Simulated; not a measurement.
# GaPNH (singlet): from Hartree-Fock to the top rungs, cc-pVTZ, part 2 of 2

Gaussian basis; cc-pVTZ, core rule «outside noble gas», up to 20 orbitals frozen. The steps go on from the part before.

## (5) BCCD(T) on RHF

File in.yaml:

```yaml
crystal:
  periodic: [false, false, false]
  atoms:
    - {symbol: N, position_ang: [0.000000, 0.026072, 2.146840]}
    - {symbol: Ga, position_ang: [0.000000, 0.007473, 0.387461]}
    - {symbol: P, position_ang: [0.000000, -0.072718, -1.784262]}
    - {symbol: H, position_ang: [0.000000, 1.355358, -1.805429]}
basis:
  gaussian: {orbitals: cc-pVTZ}
magnetization: {spin_polarized: false}
correlation: {method: bccd_t, electrons: outside_noble_gas}
```

Started as:

```sh
> dft run in.yaml --threads 2 --pin off --events-out ev --progress --plain --max-ram 24576MiB --backend cuda --devices 0, --max-vram 18GiB
```

Output:

```text
Functional definition: HF
  name "HF"
  cite "Fock, Z. Phys. 61, 126 (1930) doi:10.1007/BF01340294"
  parent pbe
  exchange = exact_x
  correlation = 0
738 factors; integrals over basis functions are off by at most 1.2e-3 eV
mean field evaluation 1: about -63081.5860 eV, gradient 7.1e1 eV
mean field evaluation 2: about -63081.6455 eV, gradient 7.1e1 eV
mean field evaluation 4: about -63094.9694 eV, gradient 2.4e1 eV
mean field evaluation 8: about -63100.0191 eV, gradient 9.0e0 eV
mean field evaluation 16: about -63100.5756 eV, gradient 1.6e-1 eV
mean field evaluation 32: about -63100.5625 eV, gradient 1.0e0 eV
mean field evaluation 64: about -63085.7341 eV, gradient 8.1e-2 eV
mean field evaluation 96: about -63087.0101 eV, gradient 8.3e0 eV
mean field evaluation 128: about -63100.5738 eV, gradient 8.6e-2 eV
mean field evaluation 160: about -63100.5426 eV, gradient 4.3e-1 eV
mean field evaluation 192: about -63080.8395 eV, gradient 5.7e1 eV
mean field evaluation 224: about -63100.5508 eV, gradient 1.4e0 eV
mean field evaluation 256: about -63096.1280 eV, gradient 1.6e1 eV
mean field evaluation 288: about -63089.6100 eV, gradient 2.8e0 eV
mean field evaluation 320: about -63082.9804 eV, gradient 3.5e1 eV
mean field evaluation 352: about -63079.5728 eV, gradient 2.6e1 eV
mean field evaluation 384: about -63100.1035 eV, gradient 7.2e-2 eV
mean field evaluation 416: about -63092.0509 eV, gradient 2.2e0 eV
mean field evaluation 448: about -63091.4177 eV, gradient 9.0e-1 eV
mean field evaluation 480: about -63085.6049 eV, gradient 9.7e0 eV
mean field evaluation 512: about -63087.3126 eV, gradient 4.0e0 eV
mean field evaluation 544: about -63086.5864 eV, gradient 1.1e1 eV
mean field evaluation 576: about -63079.8603 eV, gradient 3.1e1 eV
mean field evaluation 608: about -63089.6400 eV, gradient 3.7e-3 eV
mean field evaluation 640: about -63094.0488 eV, gradient 3.4e1 eV
mean field -63100.57574794 eV, -2318.9033876304 hartree, gradient 2.3e-6 eV, S^2 0.000000; 12 other end points of the search recorded, 0 dependent functions left out; unrestricted orbitals would lower it
mean field evaluation 672: about -63101.9107 eV, gradient 1.7e0 eV
mean field evaluation 704: about -63100.5453 eV, gradient 3.3e0 eV
mean field evaluation 736: about -63101.9107 eV, gradient 2.4e0 eV
mean field evaluation 768: about -63102.2926 eV, gradient 2.7e-1 eV
mean field evaluation 800: about -63102.2330 eV, gradient 2.9e-1 eV
mean field evaluation 832: about -63102.2368 eV, gradient 2.4e-1 eV
mean field evaluation 864: about -63100.6405 eV, gradient 7.5e0 eV
mean field evaluation 896: about -63102.2454 eV, gradient 3.6e-2 eV
mean field evaluation 928: about -63102.1292 eV, gradient 2.2e0 eV
mean field evaluation 960: about -63100.3363 eV, gradient 2.0e0 eV
mean field evaluation 992: about -63100.5757 eV, gradient 3.4e-6 eV
mean field evaluation 1024: about -63100.3317 eV, gradient 1.8e0 eV
determinant -63100.57574794 eV, -2318.9033876304 hartree, with singles and doubles -63112.16413954 eV, -2319.3292531669 hartree
determinant -63100.10354664 eV, -2318.8860345527 hartree, with singles and doubles -63111.06730801 eV, -2319.2889453515 hartree
determinant -63085.75031805 eV, -2318.3585631309 hartree, with no singles and doubles
determinant -63100.57574794 eV, -2318.9033876304 hartree, with singles and doubles -63112.10379506 eV, -2319.3270355480 hartree
determinant -63100.10354664 eV, -2318.8860345527 hartree, with singles and doubles -63110.92622493 eV, -2319.2837606441 hartree
unrestricted determinant -63102.29301687 eV, -2318.9664960996 hartree, S^2 1.2825
20 core orbitals not correlated: weight in the atoms' cores, before any rotation towards them, 0.940 or more for the frozen orbitals, at most 0.054 for the correlated occupied ones
reference -63100.57574794 eV, -2318.9033876304 hartree; 7, 7 occupied and 94, 94 virtual orbitals, 738 factors
second order -10.03579234 eV of doubles, -0.00000000 eV of singles
cycle   1  -10.80801739 eV  change    7.2e-1 eV  update   2.3e-1
cycle   2  -11.50662485 eV  change   -7.0e-1 eV  update   1.0e-1
cycle   3  -11.47151373 eV  change    3.5e-2 eV  update   3.0e-2
cycle   4  -11.48140595 eV  change   -9.9e-3 eV  update   1.9e-2
cycle   5  -11.46724258 eV  change    1.4e-2 eV  update   2.2e-2
cycle   6  -11.46017618 eV  change    7.1e-3 eV  update   1.6e-2
cycle   7  -11.44155759 eV  change    1.9e-2 eV  update   8.1e-3
cycle   8  -11.42928753 eV  change    1.2e-2 eV  update   4.5e-3
cycle   9  -11.42454165 eV  change    4.7e-3 eV  update   2.6e-3
cycle  10  -11.42172028 eV  change    2.8e-3 eV  update   9.3e-4
cycle  11  -11.42118128 eV  change    5.4e-4 eV  update   5.0e-4
cycle  12  -11.42140837 eV  change   -2.3e-4 eV  update   2.0e-4
cycle  13  -11.42145567 eV  change   -4.7e-5 eV  update   1.0e-4
cycle  14  -11.42170776 eV  change   -2.5e-4 eV  update   5.2e-5
cycle  15  -11.42164949 eV  change    5.8e-5 eV  update   3.0e-5
cycle  16  -11.42165087 eV  change   -1.4e-6 eV  update   1.6e-5
perturbative correction -1.35927049 eV, -0.0499522693 hartree
WARN: the results are in doubt because among natural orbitals full CI differs from the method by -0.173 eV
Total energy: -63113.35666930 eV, -2319.3730778272 hartree
In doubt: among natural orbitals full CI differs from the method by -0.173 eV
```

Wall time 14 s (1 × H100 (card shared with other runs) with 2 threads of AMD EPYC 7R13, shared host); peak host memory 0.81 GiB.

From the report: correlation -12.7809 eV; largest double amplitude 0.31. The program marks this result as in doubt; its last lines say why.

## (6) CCSDT(Q) on RHF

Changes to in.yaml since step 5:

```diff
@@ -10,2 +10,2 @@
 magnetization: {spin_polarized: false}
-correlation: {method: bccd_t, electrons: outside_noble_gas}
+correlation: {method: ccsdt_q, electrons: outside_noble_gas}
```

The command is unchanged.

Output:

```text
Functional definition: HF
  name "HF"
  cite "Fock, Z. Phys. 61, 126 (1930) doi:10.1007/BF01340294"
  parent pbe
  exchange = exact_x
  correlation = 0
1477 factors; integrals over basis functions are off by at most 2.3e-7 eV
mean field evaluation 1: about -63081.5638 eV, gradient 7.0e1 eV
mean field evaluation 2: about -63081.6507 eV, gradient 7.1e1 eV
mean field evaluation 4: about -63094.9839 eV, gradient 2.4e1 eV
mean field evaluation 8: about -63100.0212 eV, gradient 9.0e0 eV
mean field evaluation 16: about -63100.5757 eV, gradient 1.6e-1 eV
mean field evaluation 32: about -63100.5621 eV, gradient 1.1e0 eV
mean field evaluation 64: about -63085.6940 eV, gradient 2.1e0 eV
mean field evaluation 96: about -63087.0094 eV, gradient 8.3e0 eV
mean field evaluation 128: about -63100.5733 eV, gradient 9.3e-2 eV
mean field evaluation 160: about -63099.9219 eV, gradient 3.5e0 eV
mean field evaluation 192: about -63089.4378 eV, gradient 1.6e1 eV
mean field evaluation 224: about -63073.7753 eV, gradient 4.4e1 eV
mean field evaluation 256: about -63085.7504 eV, gradient 5.2e-2 eV
mean field evaluation 288: about -63100.1023 eV, gradient 2.2e-1 eV
mean field evaluation 320: about -63084.1650 eV, gradient 2.1e1 eV
mean field evaluation 352: about -63100.5759 eV, gradient 6.9e-4 eV
mean field evaluation 384: about -63100.0288 eV, gradient 9.5e-1 eV
mean field evaluation 416: about -63092.0930 eV, gradient 4.8e-4 eV
mean field evaluation 448: about -63094.4311 eV, gradient 6.2e0 eV
mean field evaluation 480: about -63085.7504 eV, gradient 9.9e-3 eV
mean field evaluation 512: about -63085.8034 eV, gradient 4.7e0 eV
mean field evaluation 544: about -63094.9372 eV, gradient 7.3e0 eV
mean field evaluation 576: about -63089.6415 eV, gradient 7.6e0 eV
mean field evaluation 608: about -63032.1444 eV, gradient 1.3e2 eV
mean field evaluation 640: about -63100.5757 eV, gradient 9.8e-2 eV
mean field -63100.57587554 eV, -2318.9033923194 hartree, gradient 2.1e-6 eV, S^2 0.000000; 12 other end points of the search recorded, 0 dependent functions left out; unrestricted orbitals would lower it
mean field evaluation 672: about -63100.1941 eV, gradient 1.6e0 eV
mean field evaluation 704: about -63100.5729 eV, gradient 2.9e-1 eV
mean field evaluation 736: about -63101.3649 eV, gradient 1.9e-1 eV
mean field evaluation 768: about -63102.2284 eV, gradient 2.3e-1 eV
mean field evaluation 800: about -63100.5759 eV, gradient 7.1e-3 eV
mean field evaluation 832: about -63099.7998 eV, gradient 8.1e0 eV
mean field evaluation 864: about -63102.1004 eV, gradient 2.0e-4 eV
mean field evaluation 896: about -63099.3001 eV, gradient 7.1e0 eV
mean field evaluation 928: about -63102.2405 eV, gradient 2.3e-4 eV
mean field evaluation 960: about -63100.5759 eV, gradient 1.5e-5 eV
mean field evaluation 992: about -63100.1037 eV, gradient 2.2e-6 eV
determinant -63100.57587554 eV, -2318.9033923194 hartree, with singles and doubles -63112.16429694 eV, -2319.3292589510 hartree
determinant -63100.10368008 eV, -2318.8860394565 hartree, with singles and doubles -63111.06747676 eV, -2319.2889515531 hartree
determinant -63085.75044273 eV, -2318.3585677129 hartree, with no singles and doubles
determinant -63100.57587554 eV, -2318.9033923194 hartree, with singles and doubles -63112.10390506 eV, -2319.3270395906 hartree
determinant -63100.10368008 eV, -2318.8860394565 hartree, with singles and doubles -63110.92634858 eV, -2319.2837651880 hartree
unrestricted determinant -63102.29314843 eV, -2318.9665009342 hartree, S^2 1.2825
20 core orbitals not correlated: weight in the atoms' cores, before any rotation towards them, 0.940 or more for the frozen orbitals, at most 0.054 for the correlated occupied ones
reference -63100.57587554 eV, -2318.9033923194 hartree; 7, 7 occupied and 94, 94 virtual orbitals, 1477 factors
second order -10.03583657 eV of doubles, -0.00000000 eV of singles
cycle   1  -10.55882538 eV  change   -5.2e-1 eV  update   2.0e-1
cycle   2  -11.16965014 eV  change   -6.1e-1 eV  update   1.7e-1
cycle   3  -11.87523090 eV  change   -7.1e-1 eV  update   1.2e-1
cycle   4  -12.12872587 eV  change   -2.5e-1 eV  update   9.6e-2
cycle   5  -12.17276691 eV  change   -4.4e-2 eV  update   8.7e-2
cycle   6  -12.40769639 eV  change   -2.3e-1 eV  update   8.2e-2
cycle   7  -12.58565528 eV  change   -1.8e-1 eV  update   7.8e-2
cycle   8  -12.75016919 eV  change   -1.6e-1 eV  update   5.9e-2
cycle   9  -12.82640122 eV  change   -7.6e-2 eV  update   3.0e-2
cycle  10  -12.80180323 eV  change    2.5e-2 eV  update   2.0e-2
cycle  11  -12.79936967 eV  change    2.4e-3 eV  update   1.3e-2
cycle  12  -12.82113697 eV  change   -2.2e-2 eV  update   1.4e-2
cycle  13  -12.81591812 eV  change    5.2e-3 eV  update   4.7e-3
cycle  14  -12.84169158 eV  change   -2.6e-2 eV  update   7.0e-3
cycle  15  -12.83095861 eV  change    1.1e-2 eV  update   2.9e-3
cycle  16  -12.83469314 eV  change   -3.7e-3 eV  update   1.8e-3
cycle  17  -12.83511699 eV  change   -4.2e-4 eV  update   1.4e-3
cycle  18  -12.83387006 eV  change    1.2e-3 eV  update   1.2e-3
cycle  19  -12.83487055 eV  change   -1.0e-3 eV  update   7.1e-4
cycle  20  -12.83451817 eV  change    3.5e-4 eV  update   4.5e-4
cycle  21  -12.83395531 eV  change    5.6e-4 eV  update   4.3e-4
cycle  22  -12.83391693 eV  change    3.8e-5 eV  update   2.0e-4
cycle  23  -12.83409324 eV  change   -1.8e-4 eV  update   1.6e-4
cycle  24  -12.83405221 eV  change    4.1e-5 eV  update   1.3e-4
cycle  25  -12.83403639 eV  change    1.6e-5 eV  update   7.8e-5
cycle  26  -12.83407694 eV  change   -4.1e-5 eV  update   4.2e-5
cycle  27  -12.83406179 eV  change    1.5e-5 eV  update   3.1e-5
cycle  28  -12.83404641 eV  change    1.5e-5 eV  update   2.1e-5
cycle  29  -12.83407046 eV  change   -2.4e-5 eV  update   1.7e-5
cycle  30  -12.83406604 eV  change    4.4e-6 eV  update   1.4e-5
cycle  31  -12.83407406 eV  change   -8.0e-6 eV  update   9.2e-6
cycle  32  -12.83407384 eV  change    2.2e-7 eV  update   8.2e-6
cycle  33  -12.83407294 eV  change    9.0e-7 eV  update   5.1e-6
cycle  34  -12.83407115 eV  change    1.8e-6 eV  update   3.1e-6
cycle  35  -12.83406931 eV  change    1.8e-6 eV  update   2.7e-6
cycle  36  -12.83407069 eV  change   -1.4e-6 eV  update   2.3e-6
cycle  37  -12.83407258 eV  change   -1.9e-6 eV  update   1.4e-6
cycle  38  -12.83407306 eV  change   -4.8e-7 eV  update   9.6e-7
cycle  39  -12.83407356 eV  change   -5.0e-7 eV  update   7.3e-7
cycle  40  -12.83407274 eV  change    8.2e-7 eV  update   5.3e-7
cycle  41  -12.83407268 eV  change    6.4e-8 eV  update   4.4e-7
perturbative correction -1.00251436 eV, -0.0368417233 hartree
WARN: the results are in doubt because among natural orbitals full CI differs from the method by +0.229 eV
Total energy: -63114.41246258 eV, -2319.4118775144 hartree
In doubt: among natural orbitals full CI differs from the method by +0.229 eV
```

Wall time 33 s (1 × H100 (card shared with other runs) with 2 threads of AMD EPYC 7R13, shared host); peak host memory 0.89 GiB.

From the report: correlation -13.8366 eV; T1 0.186; largest double amplitude 0.68. The program marks this result as in doubt; its last lines say why.

## (7) Misses and costs

No level here is safe as a reference; RCCSDT(Q) serves as a yardstick only. Rows without a time come out of other runs: HF, MP2 and CCSD of CCSD(T), CCSDT of CCSDT(Q).

Differences are taken before rounding.

| method | energy from the lowest RHF (kJ/mol) | from RCCSDT(Q) (kJ/mol) | time |
| --- | --- | --- | --- |
| RHF | 0.0 | +1335.0 |  |
| RMP2 | -968.3 | +366.7 |  |
| UMP2 | -1099.9 | +235.1 |  |
| RCCSD | -1120.8 | +214.3 |  |
| UCCSD | -1183.4 | +151.6 |  |
| RCCSD(T) | -1260.2 | +74.9 | 83 s |
| UCCSD(T) | -1247.4 | +87.6 | 41 s (GPU) |
| BCCD(T) | -1233.2 | +101.9 | 14 s (GPU) |
| RCCSDT | -1238.3 | +96.7 |  |
| RCCSDT(Q) | -1335.0 | 0 | 33 s (GPU) |

Some runs used a GPU and others CPU threads alone; cost is compared among the GPU runs only.

Left out of the table: UHF (another determinant or state than the rows shown).

The program flags RCCSD(T), UCCSD(T), BCCD(T), RCCSDT(Q) as in doubt (see the logs), so the zero of the table is itself unsure.

With the free atoms at the same levels and basis (separate runs), the atomisation energy is 7.225 eV at RCCSDT(Q), 6.491 eV at RCCSD(T), 6.359 eV at UCCSD(T), 0.672 eV at RHF.

## (8) Results

This closing draws on all 2 parts.

| quantity | value |
| --- | --- |
| RCCSDT(Q) from the RHF energy | -13.8367 eV |
| RMP2 from RCCSDT(Q) | +366.7 kJ/mol |
| UMP2 from RCCSDT(Q) | +235.1 kJ/mol |
| RCCSD from RCCSDT(Q) | +214.3 kJ/mol |
| RCCSD(T) from RCCSDT(Q) | +74.9 kJ/mol |
| UCCSD(T) from RCCSDT(Q) | +87.6 kJ/mol |
| T1 diagnostic | 0.133 |

**Reading.** RCCSD(T) misses by +74.9 kJ/mol, 5.6 % of the correlation energy. CCSD(T) misses by +74.9 kJ/mol on the restricted determinant and by +87.6 kJ/mol on the unrestricted one; the two need not hold the same state or core. Coupled cluster took another determinant than the lowest Hartree-Fock one. Warnings: restricted reference is unstable; spin contamination; coupled cluster took another determinant than the lowest; large T1 diagnostic.
